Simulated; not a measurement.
Ir4Ru3: single point with PBE

The system is Ir4Ru3, a slab with vacuum.

```
CELL_PARAMETERS angstrom
2.72491 0.00000 0.00000
-1.36246 2.35984 0.00000
0.00000 0.00000 27.99209
ATOMIC_POSITIONS crystal
Ir 0.00000 0.00000 0.26793
Ru 0.66667 0.33333 0.34529
Ir 0.00000 0.00000 0.42264
Ru 0.66667 0.33333 0.50000
Ir 0.00000 0.00000 0.57736
Ru 0.66667 0.33333 0.65471
Ir 0.00000 0.00000 0.73207
```

The cell isn't the ideal one: the (0 0 1) slab of IrRu, cut from the database cell, not relaxed.

- Program: an electronic-structure code
- Task: single point
- Functional: PBE
- Potentials or basis: built-in PAW
- Cutoff: 420 eV (not typed: the program's choice for these potentials)
- k mesh: 11 × 11 × 1
- Occupations: fermi-dirac, width 0.05 eV
- Spin: no spin polarisation
- Boundary along the surface normal: dipole_correction
- Miller: [0, 0, 1]
- Bulk formula: IrRu

The largest force is 0.354 eV/Å, the band gap on the k mesh is none (metal or under the smearing width) and the work function of the upper face is 5.36 eV. The work function of the lower face is 5.36 eV and the dipole across the slab is 0.000 e·Å.

Forces on the atoms (eV/Å):
```
Ir   0.000  0.000  0.271
Ru   0.000  0.000 -0.354
Ir   0.000  0.000 -0.118
Ru   0.000  0.000  0.000
Ir   0.000  0.000  0.118
Ru   0.000  0.000  0.354
Ir   0.000  0.000 -0.271
```

Levels at points of the mesh, in eV from the Fermi level:
| k point | band 54 | band 55 | band 56 | band 57 | band 58 | band 59 | band 60 | band 61 |
| --- | --- | --- | --- | --- | --- | --- | --- | --- |
| (0.00, 0.00, 0.00) | -2.49 | -1.80 | -1.80 | -1.31 | -1.18 | -1.18 | -0.49 | -0.49 |

Wall time 7.9 s on 4 threads of Arm Neoverse V1, on a shared host, peak memory 0.64 GiB.

The run has no spin-orbit coupling, so splittings on Ir are missing.
